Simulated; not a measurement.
## HfTaCN: equation of state with LDA

Crystal: HfTaCN.

```
CELL_PARAMETERS angstrom
1.59696 0.92200 5.23866
-1.59696 0.92200 5.23866
0.00000 -1.84401 5.23866
ATOMIC_POSITIONS crystal
Ta 0.25366 0.25366 0.25366
Hf 0.74708 0.74708 0.74708
N 0.50174 0.50174 0.50174
C 0.99753 0.99753 0.99753
```

The cell comes from a database or a generator and needn't be the stable form of this composition.

* Program: an electronic-structure code
* Task: equation of state
* Functional: LDA
* Potentials or basis: built-in PAW
* Cutoff: 420 eV
* Density cutoff: 1680 eV
* k mesh: 10 × 10 × 10
* Occupations: fermi-dirac, width 0.05 eV
* Spin: no spin polarisation

```
Equilibrium volume                        : 11.03 Å³/atom
Bulk modulus at fixed shape and positions : 322 GPa
Pressure derivative of the bulk modulus   : 4.2
```

Energy against volume, from the lowest point:
| volume (Å³/atom) | energy (meV/atom) |
| --- | --- |
| 10.876 | 1.49 |
| 11.107 | 0.00 |
| 11.339 | 7.94 |
| 11.570 | 24.30 |
| 11.802 | 48.22 |
| 12.033 | 78.94 |
| 12.264 | 115.72 |

All runs of the series together: 29 s on 2 threads of Intel(R) Xeon(R) 6975P-C (Granite Rapids) (shared host).

Caveat: the cell was scaled at fixed shape and fractional positions, which overstates the stiffness of a crystal with free parameters, most of all of layers and chains. The run has no spin-orbit coupling, so splittings on Hf, Ta are missing.
